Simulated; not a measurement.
# SbIrN3: one candidate of a structure search, part 3 of 3

The task: take a trial cell of SbIrN3 to zero force and stress.

DFT PBE, scalar-relativistic, plane waves, PAW. The steps go on from the part before.

**4. Another rough relaxation**

The end of the coarse run is made exact in the group found at a tolerance of 0.06 Å and reduced to its primitive cell. The moments had died out, so spin is switched off.

Input file input.yaml:

```yaml
crystal:
  lattice:
    - [3.6505396819, 0.0, 0.0]
    - [0.0, 2.9793536708, 3.643594934]
    - [0.0, -2.9793536708, 3.643594934]
  atoms:
    - { symbol: Sb, position: [0.0, 0.8601126569, 0.8601126569] }
    - { symbol: Ir, position: [0.5, 0.4811664851, 0.4811664851] }
    - { symbol: "N", position: [0.5, 0.0833366845, 0.6139040167] }
    - { symbol: "N", position: [0.5, 0.6139040167, 0.0833366845] }
    - { symbol: "N", position: [0.0, 0.5684791668, 0.5684791668] }
basis:
  ecutwfc: 420
kpoints:
  mp_grid: { grid: [6, 4, 4] }
hamiltonian:
  xc: pbe
scf:
  occupations: { method: gaussian, width: 0.1 }
  lower_state_search: "off"
output:
  forces: true
  stress: true
  eigenvalues: true
relax:
  adjacent_minimum: "off"
  f_tol: 0.04
  max_steps: 70
  cell: { stress_tol: 0.4 }
```

Launch:

```console
$ dft run input.yaml --threads 1 --pin off --max-ram 2560MiB --backend cpu --events-out ev --progress --plain --runs-dir out
```

The log of the run, cut to the lines that bear on the results:

```text
[...]
relax step  12: F+E_penalty+E_count = -19567.54747754 eV  Δ(F+E_penalty+E_count) = -5.272e-3 eV  max|allowed force component| = 2.288e-2 eV/Å  Δτ_max = 0.0000 Å  P = +0.150 GPa  Ω = 83.880 Å³  stress off target by 2.30e-1 GPa  SCF on the basis re-selected at this cell (its energy is not [...]
SCF converged after 5 iterations
Free energy (F): -19567.547478 eV
[...]
E sigma→0 (E₀):  -19567.541880 eV
[...]
    - [1.468223524731537e-32, -3.1098543495120876, 4.108553592788364]
  atoms:
    - { symbol: Sb, position: [-1.055148066975616e-35, 0.8433947002915808, 0.8433947002915808] }
    - { symbol: Ir, position: [0.5, 0.45753463782341763, 0.45753463782341763] }
    - { symbol: N, position: [0.5, 0.08766763285050211, 0.6322915915643925] }
    - { symbol: N, position: [0.5, 0.6322915915643925, 0.08766763285050211] }
    - { symbol: N, position: [-1.055148066975616e-35, 0.586110447470107, 0.586110447470107] }
```

Wall time 2.5 min (1 thread of Arm Neoverse N1, shared host); peak memory 0.36 GiB.

**5. Full relaxation**

The end of the coarse run is made exact in the group found at a tolerance of 0.06 Å and reduced to its primitive cell.

Input file input.yaml:

```yaml
crystal:
  lattice:
    - [3.2824584844, 0.0, 0.0]
    - [0.0, 3.1098543495, 4.1085535928]
    - [0.0, -3.1098543495, 4.1085535928]
  atoms:
    - { symbol: Sb, position: [0.0, 0.8433947003, 0.8433947003] }
    - { symbol: Ir, position: [0.5, 0.4575346378, 0.4575346378] }
    - { symbol: "N", position: [0.5, 0.0876676329, 0.6322915916] }
    - { symbol: "N", position: [0.5, 0.6322915916, 0.0876676329] }
    - { symbol: "N", position: [0.0, 0.5861104475, 0.5861104475] }
basis:
  ecutwfc: 420
kpoints:
  mp_grid: { grid: [12, 8, 8] }
hamiltonian:
  xc: pbe
scf:
  occupations: { method: gaussian, width: 0.1 }
output:
  forces: true
  stress: true
  eigenvalues: true
relax:
  adjacent_minimum: "off"
  f_tol: 0.01
  max_steps: 80
  cell: { stress_tol: 0.05 }
```

Launch:

```console
$ dft run input.yaml --threads 1 --pin off --max-ram 2560MiB --backend cpu --events-out ev --progress --plain --runs-dir out
```

The log of the run:

```text
Warning: RAYON_NUM_THREADS=1 ignored (pool sized by the plan → 1); use --threads N
[... 10 set-up lines as earlier in the session ...]
Crystal: 5 atoms, lattice volume = 83.880 Å³
Basis set: ecut = 420 eV, 1637 PW (Γ), exchange–correlation on 48×72×72 points (8 copies of the dense FFT grid, shifted against one another)
Bands: 29, of which v1, the nominal top of the filled ones, is band 24 counted from 1 (23 counted from 0)
[... 1 set-up line as earlier in the session ...]
Space group: Amm2 (ITA 38), of the structure as read, at distance tolerance 4.4e-5 Å
k-points: 147 of 768 (time reversal used)
[... 7 set-up lines as earlier in the session ...]
Initial density: superposition of atomic densities (neutral atoms: chi_scale 0, normalization atom), corrected by the library's trained network
[... 2 set-up lines as earlier in the session ...]
SCF iter   1: F=—  HF=-19567.540613 eV  |F-HF|=—  |Δ(HF+E_count)|=         —  Δρ=6.94e-3  dr2=2.87e-2  ethr=1.77e-3  ⟨swp⟩=5.9  Hψ=18583  notcnv=0
preconditioner: auto → LDOS  [metal: Δε(μ)=0.013 eV  Ē_g=9.562 eV  σ=0.100 eV  W_gap=0.07  n_scr=22 (ndim 8)  ℏωp=21.8 eV  f_vac=0.167  D(μ)=2.70/eV (n_scr^D=18)  β→1.0]
SCF iter   2: F=—  HF=-19567.541895 eV  |F-HF|=—  |Δ(HF+E_count)|=   1.28e-3  Δρ=2.34e-3  dr2=3.57e-3  ethr=6.11e-5  ⟨swp⟩=2.1  Hψ=8178  notcnv=0  defer=110
SCF iter   3: F=—  HF=-19567.541393 eV  |F-HF|=—  |Δ(HF+E_count)|=   5.02e-4  Δρ=8.73e-4  dr2=8.57e-4  ethr=7.59e-6  ⟨swp⟩=2.0  Hψ=7003  notcnv=0  defer=110
SCF iter   4: F=—  HF=-19567.541227 eV  |F-HF|=—  |Δ(HF+E_count)|=   1.66e-4  Δρ=3.31e-4  dr2=1.02e-4  ethr=1.82e-6  ⟨swp⟩=2.0  Hψ=6957  notcnv=0  defer=110
SCF iter   5: F=—  HF=-19567.541214 eV  |F-HF|=—  |Δ(HF+E_count)|=   1.28e-5  Δρ=1.03e-4  dr2=1.31e-5  ethr=2.16e-7  ⟨swp⟩=3.0  Hψ=7425  notcnv=0  defer=110
SCF iter   6: F=—  HF=-19567.541294 eV  |F-HF|=—  |Δ(HF+E_count)|=   7.98e-5  Δρ=2.62e-5  dr2=8.66e-7  ethr=2.78e-8  ⟨swp⟩=2.7  Hψ=6558  notcnv=0  defer=110
SCF iter   7: F=-19567.541294 eV  HF=-19567.541294 eV  |F-HF|=1.82e-8  |Δ(HF+E_count)|=   3.25e-8  Δρ=6.07e-6  dr2=4.01e-8  ethr=2.13e-10  ⟨swp⟩=7.2  Hψ=18637  notcnv=0
SCF 1 converged in 7 iterations: F = -19567.541294 eV  dr2 = 4.01e-8
relax step   1: F+E_penalty+E_count = -19567.54129424 eV  Δ(F+E_penalty+E_count) = +0.000e0 eV  max|allowed force component| = 1.371e-1 eV/Å  Δτ_max = 0.0000 Å  P = +0.332 GPa  Ω = 83.880 Å³  (7 SCF iters, dr2 threshold 1.00e-7 eV, accepted)
Crystal: 5 atoms, lattice volume = 84.050 Å³
Initial density: handed on by an earlier stage of this run
Initial wavefunctions: those handed on with the density
iter 1 solved again at ethr=3.48e-6 eV; its pass at ethr=3.10e-3 eV (dr2=1.63e-3 eV) is discarded
SCF iter   1: F=—  HF=-19567.546516 eV  |F-HF|=—  |Δ(HF+E_count)|=         —  Δρ=2.08e-3  dr2=1.61e-3  ethr=3.48e-6  ⟨swp⟩=2.0  Hψ=25401  notcnv=0
preconditioner: auto → LDOS  [metal: Δε(μ)=0.012 eV  Ē_g=9.544 eV  σ=0.100 eV  W_gap=0.07  n_scr=22 (ndim 8)  ℏωp=21.8 eV  f_vac=0.165  D(μ)=2.50/eV (n_scr^D=18)  β→1.0]
SCF iter   2: F=—  HF=-19567.546350 eV  |F-HF|=—  |Δ(HF+E_count)|=   1.66e-4  Δρ=6.16e-4  dr2=2.45e-4  ethr=3.43e-6  ⟨swp⟩=2.1  Hψ=6265  notcnv=0
SCF iter   3: F=—  HF=-19567.546384 eV  |F-HF|=—  |Δ(HF+E_count)|=   3.41e-5  Δρ=1.69e-4  dr2=2.72e-5  ethr=5.21e-7  ⟨swp⟩=2.0  Hψ=7554  notcnv=0
SCF iter   4: F=—  HF=-19567.546376 eV  |F-HF|=—  |Δ(HF+E_count)|=   7.79e-6  Δρ=4.19e-5  dr2=1.06e-6  ethr=5.80e-8  ⟨swp⟩=2.0  Hψ=7197  notcnv=0
SCF iter   5: F=-19567.546376 eV  HF=-19567.546376 eV  |F-HF|=1.31e-8  |Δ(HF+E_count)|=   1.74e-7  Δρ=8.84e-6  dr2=6.95e-8  ethr=1.06e-9  ⟨swp⟩=5.5  Hψ=16889  notcnv=0
SCF 2 converged in 5 iterations: F = -19567.546376 eV  dr2 = 6.95e-8
relax step   2: F+E_penalty+E_count = -19567.54637614 eV  Δ(F+E_penalty+E_count) = -5.082e-3 eV  max|allowed force component| = 7.648e-2 eV/Å  Δτ_max = 0.0133 Å  P = -0.042 GPa  Ω = 84.050 Å³  energy of the carried Pulay correction = -3.814e-4 eV  (5 SCF iters, dr2 threshold 5.00e-7 eV, accepted)
Crystal: 5 atoms, lattice volume = 84.180 Å³
iter 1 solved again at ethr=5.10e-7 eV; its pass at ethr=3.10e-3 eV (dr2=2.40e-4 eV) is discarded
SCF iter   1: F=—  HF=-19567.546529 eV  |F-HF|=—  |Δ(HF+E_count)|=         —  Δρ=6.65e-4  dr2=2.60e-4  ethr=5.10e-7  ⟨swp⟩=2.5  Hψ=21151  notcnv=0
preconditioner: auto → LDOS  [metal: Δε(μ)=0.012 eV  Ē_g=9.536 eV  σ=0.100 eV  W_gap=0.07  n_scr=22 (ndim 8)  ℏωp=21.8 eV  f_vac=0.165  D(μ)=2.52/eV (n_scr^D=18)  β→1.0]
SCF iter   2: F=—  HF=-19567.546580 eV  |F-HF|=—  |Δ(HF+E_count)|=   5.15e-5  Δρ=2.26e-4  dr2=2.66e-5  ethr=5.10e-7  ⟨swp⟩=2.1  Hψ=6444  notcnv=0
SCF iter   3: F=—  HF=-19567.546573 eV  |F-HF|=—  |Δ(HF+E_count)|=   6.89e-6  Δρ=6.35e-5  dr2=3.28e-6  ethr=5.66e-8  ⟨swp⟩=2.0  Hψ=7728  notcnv=0
SCF iter   4: F=-19567.546572 eV  HF=-19567.546573 eV  |F-HF|=2.48e-7  |Δ(HF+E_count)|=   8.63e-7  Δρ=1.75e-5  dr2=3.06e-7  ethr=7.78e-10  ⟨swp⟩=3.9  Hψ=18972  notcnv=0
SCF 3 converged in 4 iterations: F = -19567.546572 eV  dr2 = 3.06e-7
relax step   3: F+E_penalty+E_count = -19567.54657231 eV  Δ(F+E_penalty+E_count) = -1.962e-4 eV  max|allowed force component| = 2.167e-2 eV/Å  Δτ_max = 0.0044 Å  P = -0.146 GPa  Ω = 84.180 Å³  energy of the carried Pulay correction = -6.725e-4 eV  (4 SCF iters, dr2 threshold 3.66e-7 eV, accepted)
Crystal: 5 atoms, lattice volume = 84.075 Å³
iter 1 solved again at ethr=1.20e-7 eV; its pass at ethr=3.10e-3 eV (dr2=5.66e-5 eV) is discarded
SCF iter   1: F=—  HF=-19567.546792 eV  |F-HF|=—  |Δ(HF+E_count)|=         —  Δρ=2.51e-4  dr2=5.83e-5  ethr=1.20e-7  ⟨swp⟩=2.2  Hψ=21074  notcnv=0
preconditioner: auto → LDOS  [metal: Δε(μ)=0.014 eV  Ē_g=9.545 eV  σ=0.100 eV  W_gap=0.08  n_scr=22 (ndim 8)  ℏωp=21.8 eV  f_vac=0.165  D(μ)=2.50/eV (n_scr^D=18)  β→1.0]
SCF iter   2: F=—  HF=-19567.546878 eV  |F-HF|=—  |Δ(HF+E_count)|=   8.54e-5  Δρ=1.06e-4  dr2=6.89e-6  ethr=1.20e-7  ⟨swp⟩=2.0  Hψ=7090  notcnv=0
SCF iter   3: F=—  HF=-19567.546876 eV  |F-HF|=—  |Δ(HF+E_count)|=   1.30e-6  Δρ=3.96e-5  dr2=1.61e-6  ethr=1.47e-8  ⟨swp⟩=2.0  Hψ=7142  notcnv=0
SCF iter   4: F=—  HF=-19567.546876 eV  |F-HF|=—  |Δ(HF+E_count)|=   3.41e-7  Δρ=1.42e-5  dr2=2.30e-7  ethr=3.43e-9  ⟨swp⟩=2.0  Hψ=6190  notcnv=0
SCF iter   5: F=-19567.546876 eV  HF=-19567.546876 eV  |F-HF|=4.26e-9  |Δ(HF+E_count)|=   3.17e-8  Δρ=2.66e-6  dr2=6.53e-9  ethr=3.39e-10  ⟨swp⟩=4.7  Hψ=14740  notcnv=0
SCF 4 converged in 5 iterations: F = -19567.546876 eV  dr2 = 6.53e-9
relax step   4: F+E_penalty+E_count = -19567.54687593 eV  Δ(F+E_penalty+E_count) = -3.036e-4 eV  max|allowed force component| = 6.927e-3 eV/Å  Δτ_max = 0.0010 Å  P = +0.010 GPa  Ω = 84.075 Å³  energy of the carried Pulay correction = -4.383e-4 eV  (5 SCF iters, dr2 threshold 1.59e-7 eV, accepted)
Initial wavefunctions: pseudopotential atomic-orbital guess (no wavefunctions were taken with the density)
iter 1 solved again at ethr=9.47e-8 eV; its pass at ethr=3.10e-3 eV (dr2=4.45e-5 eV) is discarded
SCF iter   1: F=—  HF=-19567.547268 eV  |F-HF|=—  |Δ(HF+E_count)|=         —  Δρ=7.56e-5  dr2=3.18e-7  ethr=9.47e-8  ⟨swp⟩=3.4  Hψ=30782  notcnv=0
SCF iter   2: F=—  HF=-19567.547429 eV  |F-HF|=—  |Δ(HF+E_count)|=   1.61e-4  Δρ=6.38e-6  dr2=2.39e-8  ethr=6.76e-10  ⟨swp⟩=2.0  Hψ=7317  notcnv=0
SCF iter   3: F=—  HF=-19567.547429 eV  |F-HF|=—  |Δ(HF+E_count)|=   2.98e-9  Δρ=1.71e-6  dr2=1.54e-9  ethr=5.08e-11  ⟨swp⟩=2.0  Hψ=6215  notcnv=0
SCF iter   4: F=—  HF=-19567.547429 eV  |F-HF|=—  |Δ(HF+E_count)|=  1.60e-10  Δρ=3.38e-7  dr2=1.08e-10  ethr=3.27e-12  ⟨swp⟩=2.7  Hψ=7715  notcnv=0
SCF iter   5: F=-19567.547429 eV  HF=-19567.547429 eV  |F-HF|=3.64e-12  |Δ(HF+E_count)|=  2.18e-11  Δρ=8.81e-8  dr2=7.56e-12  ethr=1.00e-12  ⟨swp⟩=4.9  Hψ=15110  notcnv=0
SCF 5 converged in 5 iterations: F = -19567.547429 eV  dr2 = 7.56e-12
relax step   5: F+E_penalty+E_count = -19567.54742920 eV  Δ(F+E_penalty+E_count) = -5.533e-4 eV  max|allowed force component| = 6.899e-3 eV/Å  Δτ_max = 0.0000 Å  P = +0.017 GPa  Ω = 84.075 Å³  stress off target by 7.17e-2 GPa  SCF on the basis re-selected at this cell (its energy is not comparable with the rows above)  (5 SCF iters)
basis re-selected at this cell: Δ(F+E_penalty+E_count) = -5.533e-4 eV, ΔP = +0.007 GPa vs the last step (what re-selecting the basis moved, of the pressure what is left beyond the Pulay correction that the steps carried, after the strain that the cell walked since its last selection, with what the two solves' SCF thresholds leave and, on support functions, any second-order correction that the steps lacked; it is no measure of the basis error at this ecutwfc). This SCF's stress stands 7.17e-2 GPa from its target on what of the cell is left free (relax.cell.stress_tol is 5.00e-2 GPa) and its largest allowed force component is 6.90e-3 eV/Å (relax.f_tol is 1.00e-2 eV/Å): not within both, so this SCF does not close the relaxation
Crystal: 5 atoms, lattice volume = 84.056 Å³
iter 1 solved again at ethr=1.56e-8 eV; its pass at ethr=3.10e-3 eV (dr2=7.34e-6 eV) is discarded
SCF iter   1: F=—  HF=-19567.547402 eV  |F-HF|=—  |Δ(HF+E_count)|=         —  Δρ=1.06e-4  dr2=7.14e-6  ethr=1.56e-8  ⟨swp⟩=3.0  Hψ=23129  notcnv=0
preconditioner: auto → LDOS  [metal: Δε(μ)=0.016 eV  Ē_g=9.544 eV  σ=0.100 eV  W_gap=0.09  n_scr=22 (ndim 8)  ℏωp=21.8 eV  f_vac=0.164  D(μ)=2.50/eV (n_scr^D=18)  β→1.0]
SCF iter   2: F=—  HF=-19567.547495 eV  |F-HF|=—  |Δ(HF+E_count)|=   9.31e-5  Δρ=5.47e-5  dr2=2.86e-6  ethr=1.52e-8  ⟨swp⟩=2.0  Hψ=7079  notcnv=0
SCF iter   3: F=—  HF=-19567.547494 eV  |F-HF|=—  |Δ(HF+E_count)|=   9.62e-7  Δρ=1.68e-5  dr2=2.84e-7  ethr=6.09e-9  ⟨swp⟩=2.0  Hψ=7079  notcnv=0
SCF iter   4: F=—  HF=-19567.547494 eV  |F-HF|=—  |Δ(HF+E_count)|=   6.77e-8  Δρ=4.44e-6  dr2=2.17e-8  ethr=6.05e-10  ⟨swp⟩=2.2  Hψ=6729  notcnv=0
SCF iter   5: F=-19567.547494 eV  HF=-19567.547494 eV  |F-HF|=9.31e-10  |Δ(HF+E_count)|=   2.04e-9  Δρ=1.24e-6  dr2=1.39e-9  ethr=2.73e-11  ⟨swp⟩=4.4  Hψ=14036  notcnv=0
SCF 6 converged in 5 iterations: F = -19567.547494 eV  dr2 = 1.39e-9
relax step   6: F+E_penalty+E_count = -19567.54749388 eV  Δ(F+E_penalty+E_count) = -6.468e-5 eV  max|allowed force component| = 2.953e-3 eV/Å  Δτ_max = 0.0009 Å  P = +0.012 GPa  Ω = 84.056 Å³  energy of the carried Pulay correction = +4.897e-5 eV  (5 SCF iters, dr2 threshold 1.28e-8 eV, accepted)
iter 1 solved again at ethr=9.54e-8 eV; its pass at ethr=3.10e-3 eV (dr2=4.48e-5 eV) is discarded
SCF iter   1: F=—  HF=-19567.547332 eV  |F-HF|=—  |Δ(HF+E_count)|=         —  Δρ=1.40e-5  dr2=5.86e-9  ethr=9.54e-8  ⟨swp⟩=3.4  Hψ=30793  notcnv=0
eigensolver tolerance schedule: the retry pair's looser diagonalisation over-reported the residual by 7656.37 of it (diagonalisation noise at 0.31 of the residual, at the tolerance the schedule requests for it); recorded, not acted on — ethr = c·dr2/N_el stays at c = 1.0e-1
SCF iter   2: F=—  HF=-19567.547433 eV  |F-HF|=—  |Δ(HF+E_count)|=   1.00e-4  Δρ=1.84e-6  dr2=1.65e-9  ethr=1.25e-11  ⟨swp⟩=3.1  Hψ=10329  notcnv=0
SCF iter   3: F=—  HF=-19567.547433 eV  |F-HF|=—  |Δ(HF+E_count)|=   1.51e-9  Δρ=4.90e-7  dr2=9.96e-11  ethr=3.52e-12  ⟨swp⟩=2.0  Hψ=6828  notcnv=0
SCF iter   4: F=-19567.547433 eV  HF=-19567.547433 eV  |F-HF|=2.18e-11  |Δ(HF+E_count)|=   1.32e-9  Δρ=1.35e-7  dr2=1.84e-11  ethr=1.00e-12  ⟨swp⟩=5.5  Hψ=15676  notcnv=0
SCF 7 converged in 4 iterations: F = -19567.547433 eV  dr2 = 1.84e-11
relax step   7: F+E_penalty+E_count = -19567.54743252 eV  Δ(F+E_penalty+E_count) = +6.137e-5 eV  max|allowed force component| = 2.916e-3 eV/Å  Δτ_max = 0.0000 Å  P = +0.012 GPa  Ω = 84.056 Å³  stress off target by 2.40e-2 GPa  SCF on the basis re-selected at this cell (its energy is not comparable with the rows above)  (4 SCF iters)
basis re-selected at this cell: Δ(F+E_penalty+E_count) = +6.137e-5 eV, ΔP = -0.000 GPa vs the last step (what re-selecting the basis moved, of the pressure what is left beyond the Pulay correction that the steps carried, after the strain that the cell walked since its last selection, with what the two solves' SCF thresholds leave and, on support functions, any second-order correction that the steps lacked; it is no measure of the basis error at this ecutwfc). This SCF's stress stands 2.40e-2 GPa from its target on what of the cell is left free (relax.cell.stress_tol is 5.00e-2 GPa) and its largest allowed force component is 2.92e-3 eV/Å (relax.f_tol is 1.00e-2 eV/Å): within both
SCF converged after 4 iterations
Free energy (F): -19567.547433 eV
Harris-Foulkes:  -19567.547433 eV  (|F-HF|=2.18e-11)
Internal energy: -19567.534926 eV  (E = F + TS)
E sigma→0 (E₀):  -19567.541179 eV
Entropy (-TS):   -0.012507 eV (-2.501 meV/atom)
Fermi energy:    9.054867 eV
--- Per-component energies (eV) ---
  E_band       = -554.091304
  E_kinetic    = 1209.886221
  E_local      = -5067.326455  (includes V_loc(G=0)·N_el)
  E_nonlocal   = 576.271803
  E_hartree    = 2065.597015
  E_xc         = -581.451561
  E_vxc        = -618.386101  (∫ρ·V_xc dr)
  E_paw        = -14181.496073  (= ΣΔE_a)
  E_vpaw       = -785.731215  (= ΣTr[D̂ρ^β])
  E_aug_tail   = 0.000313  (compensation charges beyond the density's cutoff)
  E_ewald      = -3589.016188
  E_smearing   = -0.012507  (= −TS)
  E_closure    = 0.000000  (closes the sum)
  Σ components = -19567.547433   (vs F -19567.547433, Δ=0.00e0)
--- Forces (eV/Å), atoms counted from 1 ---
  atom   1  Sb     0.00000000     0.00000000     0.00291714
  atom   2  Ir     0.00000000     0.00000000    -0.00097841
  atom   3  N     -0.00000000     0.00184282    -0.00230040
  atom   4  N      0.00000000    -0.00184282    -0.00230040
  atom   5  N      0.00000000     0.00000000     0.00266676
  max |Σ_I F_I| component: 4.68e-6 eV/Å
--- Stress (GPa, compression-positive) ---
        0.023999       0.000000       0.000000
        0.000000       0.012443       0.000000
        0.000000       0.000000      -0.000625
  P = ⅓ Tr σ = 0.0119 GPa (0.119 kbar)
--- Band table (eV; the first three rows and the last of 147) ---
  k-point 0: bands = ["-84.4622", "-41.6187", "-41.2272", "-41.2197", "-20.6462", "-20.5501", "-20.5357", "-20.5357", "-20.5288", "-7.9217", "-5.8862", "-5.5467", "-0.4484", "2.2260", "2.6251", "3.3415", "4.4268", "4.6317", "4.9712", "4.9996", "7.4281", "7.8812", "8.3148", "9.0578", "11.3919", "11.8997", "11.9804", "12.5748", "13.0856"]
  k-point 1: bands = ["-84.4622", "-41.6187", "-41.2272", "-41.2197", "-20.6462", "-20.5501", "-20.5357", "-20.5357", "-20.5289", "-7.8755", "-5.9094", "-5.6139", "-0.3748", "2.2202", "2.6164", "3.3285", "4.3755", "4.4089", "5.1164", "5.2937", "7.2527", "7.9776", "8.3108", "8.9163", "11.2648", "11.8501", "11.8914", "12.5353", "13.3214"]
  k-point 2: bands = ["-84.4622", "-41.6187", "-41.2272", "-41.2198", "-20.6461", "-20.5501", "-20.5357", "-20.5356", "-20.5289", "-7.7487", "-6.0270", "-5.7249", "-0.1976", "2.2063", "2.5950", "3.2283", "4.1739", "4.4565", "5.2892", "5.8135", "6.9079", "7.9420", "8.4577", "8.5350", "11.0315", "11.5972", "11.8764", "12.5481", "13.7592"]
  k-point 146: bands = ["-84.4610", "-41.6150", "-41.2844", "-41.2149", "-20.6019", "-20.5899", "-20.5558", "-20.5315", "-20.4922", "-6.3241", "-6.1149", "-4.7902", "-0.8992", "1.2738", "1.7480", "2.9682", "3.9595", "4.5888", "4.9676", "6.0870", "6.6085", "7.1437", "7.2628", "8.9284", "10.3582", "10.7012", "12.0320", "12.4956", "14.8281"]
--- Relaxed structure (5 steps of the walk, 5 accepted, 2 SCFs on fresh bases) ---
  F+E_penalty+E_count = -19567.54743252 eV   max|allowed force component| = 2.916e-3 eV/Å   (the final SCF, on the basis selected at the relaxed cell)
  cell:  # Å, volume = 84.0557 Å³
    - [3.3212305057897593, 0.0, 0.0]
    - [0.0, 3.097292246116272, 4.085600339533948]
    - [0.0, -3.097292246116272, 4.085600339533948]
  atoms:
    - { symbol: Sb, position: [-8.067592282180852e-36, 0.8430888322607735, 0.8430888322607735] }
    - { symbol: Ir, position: [0.5, 0.45830593673233194, 0.45830593673233194] }
    - { symbol: N, position: [0.5, 0.08753807815869163, 0.6341913720770121] }
    - { symbol: N, position: [0.5, 0.6341913720770121, 0.08753807815869163] }
    - { symbol: N, position: [-8.067592282180852e-36, 0.5838747908711911, 0.5838747908711911] }
```

It took 7.1 min on 1 thread of Arm Neoverse N1, shared host; peak memory 0.55 GiB.

The steps of the relaxation:

```
step  E - E(step 1) (eV/cell)  largest force component (eV/Å)  pressure (GPa)  volume (Å³)
   1                   0.0000                          0.1371            0.33        83.88
   2                  -0.0051                          0.0765           -0.04        84.05
   3                  -0.0053                          0.0217           -0.15        84.18
   4                  -0.0056                          0.0069            0.01        84.08
   5                  -0.0061                          0.0069            0.02        84.08
   6                  -0.0062                          0.0030            0.01        84.06
   7                  -0.0061                          0.0029            0.01        84.06
```

Step 1 is the start. Steps 5, 7 each repeat the geometry before them on a plane-wave basis chosen anew, so the energy can jump there without any move.

Lengths and angles in the start's conventional setting:

|  | before | after | change |
| --- | --- | --- | --- |
| a (Å) | 3.282 | 3.321 | +1.2 % |
| b (Å) | 6.220 | 6.195 | -0.4 % |
| c (Å) | 8.217 | 8.171 | -0.6 % |
| volume (Å³/atom) | 16.78 | 16.81 | +0.2 % |
| shortest distance (Å) | 1.874 | 1.871 | -0.1 % |
| space group (0.01 Å) | Amm2 | Amm2 | same |

The run keeps the 4 symmetry operations of the start, so it could not have lowered the symmetry.

**6. Summary of results**

The summary covers parts 1 to 3. Changes of volume or cell count from the first structure of part 1.

| quantity | value |
| --- | --- |
| symmetry at the end (tolerance 0.05 Å) | space group Amm2 (No. 38) |
| conventional cell | a = 3.321 Å, b = 6.195 Å, c = 8.171 Å, α = 90.00°, β = 90.00°, γ = 90.00° |
| volume | 16.81 Å³/atom |
| energy over the elements (uncorrected; H, N, O, F and Cl as molecules) | +0.86 eV/atom |
| gap on the mesh | none (metal) |

In words: The space group Amm2 (No. 38) is kept, and the volume per atom grows by 10.0 % from the first guess. The formation energy is positive, so the separate elements lie lower. No finished test with a distortion of lower symmetry is shown, so the end may be a saddle point. The runs treat Ir, Sb without spin-orbit coupling. Some metallic runs here have no spin polarisation while others do, so their energies compare only roughly. Other magnetic orders were not searched.
